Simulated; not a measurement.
# F₂HOSSi radical: one molecule under many settings

How do the results and run time of F₂HOSSi radical respond when the settings are drawn wide?

Method: the settings change from run to run; program: unnamed code, Gaussian basis.

## (1) The geometry

An earlier PBE0-D4 in a triple-zeta def2 set relaxation fixed the geometry.

SMILES `O[Si](F)(F)[S]`, 6 atoms, charge 0, spin multiplicity 2.

Atoms are counted from 1 here; the program's logs count them from 0.

Bond lengths: O1–Si2 1.615 Å, O1–H6 0.959 Å, Si2–F3 1.574 Å, Si2–F4 1.581 Å, Si2–S5 2.104 Å. Angles: Si2–O1–H6 118.4°, O1–Si2–F3 105.4°, O1–Si2–F4 113.1°, O1–Si2–S5 111.6°, F3–Si2–F4 106.7°, F3–Si2–S5 113.5°, F4–Si2–S5 106.7°.

As a file:

```
atom     x (Å)     y (Å)     z (Å)
  O1  -0.65625   0.07606   1.12535
 Si2   0.32944  -0.11384  -0.13995
  F3   1.77836  -0.19724   0.46886
  F4   0.08515  -1.46813  -0.91747
  S5   0.09761   1.43735  -1.54307
  H6  -1.59221   0.20180   0.96019
```

## (2) wB97X/def2-TZVPD

Options: density fitting with cc-pVTZ-jkfit, a point charge of 1.00 e beside it.

in.yaml reads:

```yaml
crystal:
  periodic: [false, false, false]
  atoms:
    - {symbol: O, position_ang: [-0.656246, 0.076057, 1.125347]}
    - {symbol: Si, position_ang: [0.329441, -0.113839, -0.139954]}
    - {symbol: F, position_ang: [1.778356, -0.197244, 0.468863]}
    - {symbol: F, position_ang: [0.085155, -1.468126, -0.917473]}
    - {symbol: S, position_ang: [0.097609, 1.437354, -1.543072]}
    - {symbol: H, position_ang: [-1.592215, 0.201798, 0.960189]}
basis:
  gaussian: {orbitals: def2-TZVPD, fitting: {mean_field: cc-pVTZ-jkfit}, point_charges: [{charge: 1.00, position_ang: [4.553, 0.422, -0.292]}]}
magnetization: {spin_polarized: true, initial_magnetization: 1}
hamiltonian: {xc: {name: wB97X}}
```

Run with:

```bash
dft run in.yaml --threads 4 --pin off --events-out ev --progress --plain --max-ram 10444MiB
```

The program printed:

```text
Functional definition: wB97X
  name "wB97X"
  cite "Chai & Head-Gordon, J. Chem. Phys. 128, 084106 (2008) doi:10.1063/1.2834918"
  cite "Becke, J. Chem. Phys. 107, 8554 (1997) doi:10.1063/1.475007"
  parameter omega = 0.3/bohr
  parameter cx = 0.157706
  parameter cx1 = 0.726479
  parameter cx2 = 1.04760
  parameter cx3 = -5.70635
  parameter cx4 = 13.2794
  parameter css1 = -4.33879
  parameter css2 = 18.2308
  parameter css3 = -31.7430
  parameter css4 = 17.2901
  parameter cos1 = 2.37031
  parameter cos2 = -11.3995
  parameter cos3 = 6.58405
  parameter cos4 = -3.78132
  # The coefficients of nought are those of the uniform gas.
  exchange = spin_sum(e_x_unif_sr(omega)*poly(b97_u_x, 1 - cx, cx1, cx2, cx3, cx4)) + cx*exact_x_sr(omega)
      + exact_x_lr(omega)
  correlation = spin_sum(e_c_pw_same_spin*poly(b97_u_same, 1, css1, css2, css3, css4))
      + integral(e_c_pw_opposite_spin*poly(b97_u_opposite, 1, cos1, cos2, cos3, cos4))
509 factors; integrals over basis functions are off by at most 8.4e-1 eV
509 factors; integrals over basis functions are off by at most 6.7e-3 eV
mean field evaluation 1: about -26211.7334 eV, gradient 4.4e1 eV
mean field evaluation 2: about -26210.5742 eV, gradient 5.0e1 eV
mean field evaluation 4: about -26217.4948 eV, gradient 1.4e0 eV
mean field evaluation 8: about -26217.5053 eV, gradient 4.5e-2 eV
mean field evaluation 16: about -26217.5054 eV, gradient 5.7e-3 eV
mean field evaluation 32: about -26217.5054 eV, gradient 1.1e-5 eV
mean field -26217.50543710 eV, -963.4755539501 hartree, gradient 1.1e-5 eV, S^2 0.754393; 2 other end points of the search recorded, 0 dependent functions left out
reference -26217.50538101 eV, -963.4755518888 hartree; 29, 28 occupied and 189, 190 virtual orbitals, 509 factors
Total energy: -26217.50538101 eV, -963.4755518888 hartree
```

Wall time 19 s (4 threads of Arm Neoverse V2, shared host); peak memory 0.83 GiB.

⟨S²⟩ 0.754.

## (3) PBE-QIDH/def2-TZVP

This run has charge +1, multiplicity 1, unrestricted orbitals, high accuracy.

Changes to in.yaml since step 2:

```diff
@@ -10,4 +10,6 @@
 basis:
-  gaussian: {orbitals: def2-TZVPD, fitting: {mean_field: cc-pVTZ-jkfit}, point_charges: [{charge: 1.00, position_ang: [4.553, 0.422, -0.292]}]}
-magnetization: {spin_polarized: true, initial_magnetization: 1}
-hamiltonian: {xc: {name: wB97X}}
+  gaussian: {orbitals: def2-TZVP}
+total_charge: 1
+magnetization: {spin_polarized: true, initial_magnetization: 0}
+hamiltonian: {xc: {name: PBE-QIDH}}
+accuracy: high
```

Launched as before.

The program printed:

```text
Functional definition: PBE-QIDH
  name "PBE-QIDH"
  cite "Brémond, Sancho-García, Pérez-Jiménez & Adamo, J. Chem. Phys. 141, 031101 (2014) doi:10.1063/1.4890314"
  cite "Perdew, Burke & Ernzerhof, Phys. Rev. Lett. 77, 3865 (1996) doi:10.1103/PhysRevLett.77.3865"
  parameter a = 3^(-1/3)
  parameter c = 1/3
  exchange = (1 - a)*pbe_x + a*exact_x
  correlation = (1 - c)*pbe_c + c*(mp2_os + mp2_ss)
2854 factors; integrals over basis functions are off by at most 4.3e-9 eV
mean field evaluation 1: about -26165.2239 eV, gradient 5.9e1 eV
mean field evaluation 2: about -26165.3639 eV, gradient 5.9e1 eV
mean field evaluation 4: about -26173.2450 eV, gradient 2.8e1 eV
mean field evaluation 8: about -26176.7407 eV, gradient 5.8e-1 eV
mean field evaluation 16: about -26176.7691 eV, gradient 6.7e-2 eV
mean field evaluation 32: about -26176.7762 eV, gradient 1.7e-3 eV
mean field evaluation 64: about -26178.2651 eV, gradient 1.5e-1 eV
mean field evaluation 96: about -26161.9360 eV, gradient 3.3e1 eV
mean field evaluation 128: about -26178.2673 eV, gradient 2.9e-2 eV
mean field -26178.26738254 eV, -962.0335820414 hartree, gradient 2.0e-8 eV, S^2 1.020619; 5 other end points of the search recorded, 0 dependent functions left out
13 core orbitals not correlated: weight in the atoms' cores, before any rotation towards them, 1.000 or more for the frozen orbitals, at most 0.000 for the correlated occupied ones
reference -26178.26738351 eV, -962.0335820770 hartree; 15, 15 occupied and 145, 145 virtual orbitals, 2854 factors
second order -28.72788990 eV of doubles, -0.00000000 eV of singles
Total energy: -26187.84334681 eV, -962.3854922374 hartree
```

It took 80 s on 4 threads of Arm Neoverse V2, shared host; peak memory 1.2 GiB.

⟨S²⟩ 1.021. The spin excess of 1.02 shows a contaminated determinant.

## (4) B97M-V/def2-mTZVP

Options: the search for lower states set to light.

Changes to in.yaml since step 3:

```diff
@@ -10,6 +10,5 @@
 basis:
-  gaussian: {orbitals: def2-TZVP}
-total_charge: 1
-magnetization: {spin_polarized: true, initial_magnetization: 0}
-hamiltonian: {xc: {name: PBE-QIDH}}
-accuracy: high
+  gaussian: {orbitals: def2-mTZVP}
+magnetization: {spin_polarized: true, initial_magnetization: 1}
+hamiltonian: {xc: {name: B97M-V}}
+scf: {lower_state_search: light}
```

Same command.

The program printed:

```text
Functional definition: B97M-V
  name "B97M-V"
  cite "Mardirossian & Head-Gordon, J. Chem. Phys. 142, 074111 (2015) doi:10.1063/1.4907719"
  cite "Becke, J. Chem. Phys. 107, 8554 (1997) doi:10.1063/1.475007"
  cite "Vydrov & Van Voorhis, J. Chem. Phys. 133, 244103 (2010) doi:10.1063/1.3521275"
  # Of w^i u^j: cxij and so on, Table III.
  parameter cx00 = 1.000
  parameter cx01 = 1.308
  parameter cx02 = 1.901
  parameter cx10 = 0.416
  parameter cx11 = 3.070
  parameter css00 = 1.000
  parameter css02 = -1.855
  parameter css10 = -5.668
  parameter css32 = -20.497
  parameter css42 = -20.364
  parameter cos00 = 1.000
  parameter cos01 = 1.573
  parameter cos03 = -6.298
  parameter cos10 = 2.535
  parameter cos32 = -6.427
  parameter b = 6.0
  parameter c = 0.01
  gx(w, u) = cx00 + cx01*u + cx02*u^2 + (cx10 + cx11*u)*w
  gss(w, u) = css00 + css02*u^2 + css10*w + (css32*w^3 + css42*w^4)*u^2
  gos(w, u) = cos00 + cos01*u + cos03*u^3 + cos10*w + cos32*w^3*u^2
  exchange = spin_sum(e_x_unif_s*gx(b97_w, b97_u_x))
  correlation = spin_sum(e_c_pw_mod_same_spin*gss(b97_w, b97_u_same))
      + integral(e_c_pw_mod_opposite_spin*gos(b97_w_opposite, b97_u_opposite)) + vv10(b, c)
922 factors; their error is unknown
mean field evaluation 1: about -26203.4056 eV, gradient 5.0e1 eV
mean field evaluation 2: about -26169.1276 eV, gradient 9.8e1 eV
mean field evaluation 4: about -26210.5761 eV, gradient 5.7e0 eV
mean field evaluation 8: about -26210.6948 eV, gradient 1.1e-1 eV
mean field evaluation 16: about -26210.6828 eV, gradient 1.7e-2 eV
mean field evaluation 32: about -26210.6828 eV, gradient 8.9e-5 eV
mean field -26210.68280860 eV, -963.2248269772 hartree, gradient 4.5e-6 eV, S^2 0.753544; 3 other end points of the search recorded, 0 dependent functions left out
reference -26210.68285925 eV, -963.2248288384 hartree; 29, 28 occupied and 80, 81 virtual orbitals, 922 factors
Total energy: -26210.68285925 eV, -963.2248288384 hartree
```

It took 14 s on 4 threads of Arm Neoverse V2, shared host; peak memory 0.36 GiB.

⟨S²⟩ 0.754.

## (5) PBE0/def2-TZVPP

This run has D3(BJ) with three-body dispersion.

Changes to in.yaml since step 4:

```diff
@@ -10,5 +10,4 @@
 basis:
-  gaussian: {orbitals: def2-mTZVP}
+  gaussian: {orbitals: def2-TZVPP}
 magnetization: {spin_polarized: true, initial_magnetization: 1}
-hamiltonian: {xc: {name: B97M-V}}
-scf: {lower_state_search: light}
+hamiltonian: {xc: {name: PBE0}, dispersion: d3bjatm}
```

Same command.

The program printed:

```text
Functional definition: PBE0
  name "PBE0"
  cite "Adamo & Barone, J. Chem. Phys. 110, 6158 (1999) doi:10.1063/1.478522"
  cite "Perdew, Burke & Ernzerhof, Phys. Rev. Lett. 77, 3865 (1996) doi:10.1103/PhysRevLett.77.3865"
  parent pbe
  parameter a = 0.25
  parameter kappa = 0.804
  parameter beta = 0.06672455060314922
  exchange = (1 - a)*pbe_x(kappa = kappa, mu = beta*pi^2/3) + a*exact_x
  correlation = pbe_c(beta = beta)
1128 factors; their error is unknown
mean field evaluation 1: about -26198.4296 eV, gradient 4.6e1 eV
mean field evaluation 2: about -26178.4487 eV, gradient 8.2e1 eV
mean field evaluation 4: about -26204.4162 eV, gradient 4.5e0 eV
mean field evaluation 8: about -26204.4850 eV, gradient 1.9e-1 eV
mean field evaluation 16: about -26204.5388 eV, gradient 2.2e-2 eV
mean field evaluation 32: about -26204.5390 eV, gradient 2.7e-5 eV
mean field -26204.53896727 eV, -962.9990449726 hartree, gradient 9.1e-6 eV, S^2 0.755000; 2 other end points of the search recorded, 0 dependent functions left out
reference -26204.53899098 eV, -962.9990458439 hartree; 29, 28 occupied and 162, 163 virtual orbitals, 1128 factors
Total energy: -26204.65174381 eV, -963.0031894343 hartree
```

It took 9.5 s on 4 threads of Arm Neoverse V2, shared host; peak memory 0.84 GiB.

⟨S²⟩ 0.755.

## (6) BHLYP/6-31G*

Options: D3(BJ) dispersion.

Changes to in.yaml since step 5:

```diff
@@ -10,4 +10,5 @@
 basis:
-  gaussian: {orbitals: def2-TZVPP}
+  gaussian: {orbitals: "6-31G*"}
 magnetization: {spin_polarized: true, initial_magnetization: 1}
-hamiltonian: {xc: {name: PBE0}, dispersion: d3bjatm}
+hamiltonian: {xc: {name: BHLYP}, dispersion: d3bj}
+output: {forces: true}
```

Launched as before.

The program printed:

```text
Functional definition: BHLYP
  name "BHLYP"
  cite "Becke, J. Chem. Phys. 98, 1372 (1993) doi:10.1063/1.464304"
  cite "Becke, Phys. Rev. A 38, 3098 (1988) doi:10.1103/PhysRevA.38.3098"
  cite "Lee, Yang & Parr, Phys. Rev. B 37, 785 (1988) doi:10.1103/PhysRevB.37.785"
  parameter a = 0.5
  exchange = (1 - a)*b88_x + a*exact_x
  correlation = lyp_c
738 factors; integrals over basis functions are off by at most 9.0e-4 eV
mean field evaluation 1: about -26206.1076 eV, gradient 3.7e1 eV
mean field evaluation 2: about -26205.1391 eV, gradient 4.1e1 eV
mean field evaluation 4: about -26210.4583 eV, gradient 1.3e0 eV
mean field evaluation 8: about -26210.5016 eV, gradient 3.9e-2 eV
mean field evaluation 16: about -26210.5022 eV, gradient 1.4e-2 eV
mean field evaluation 32: about -26210.5025 eV, gradient 3.9e-5 eV
mean field -26210.50252457 eV, -963.2182016611 hartree, gradient 1.1e-7 eV, S^2 0.753369; 2 other end points of the search recorded, 0 dependent functions left out
the calculation of the forces begins
reference -26210.50267626 eV, -963.2182072357 hartree; 29, 28 occupied and 56, 57 virtual orbitals, 738 factors
Total energy: -26210.70229859 eV, -963.2255432210 hartree
Atom 0 at    -0.656246     0.076057     1.125347 Å, force    -0.212806     0.045831    -0.042875 eV/Å
Atom 1 at     0.329441    -0.113839    -0.139954 Å, force     0.070986    -0.137599     0.087832 eV/Å
Atom 2 at     1.778356    -0.197244     0.468863 Å, force     0.050578     0.036710    -0.015282 eV/Å
Atom 3 at     0.085155    -1.468126    -0.917473 Å, force    -0.031840     0.010246    -0.026532 eV/Å
Atom 4 at     0.097609     1.437354    -1.543072 Å, force    -0.008942     0.063258    -0.052408 eV/Å
Atom 5 at    -1.592215     0.201798     0.960189 Å, force     0.132024    -0.018445     0.049265 eV/Å
Dipole moment:    -0.456817     0.131458    -0.016682 e Å
```

Run time: 4.1 s. Hardware: 4 threads of Arm Neoverse V2, shared host; peak memory 0.25 GiB.

Largest force 0.222 eV/Å, dipole 2.28 D, ⟨S²⟩ 0.753.

[end of part 1 of 2]
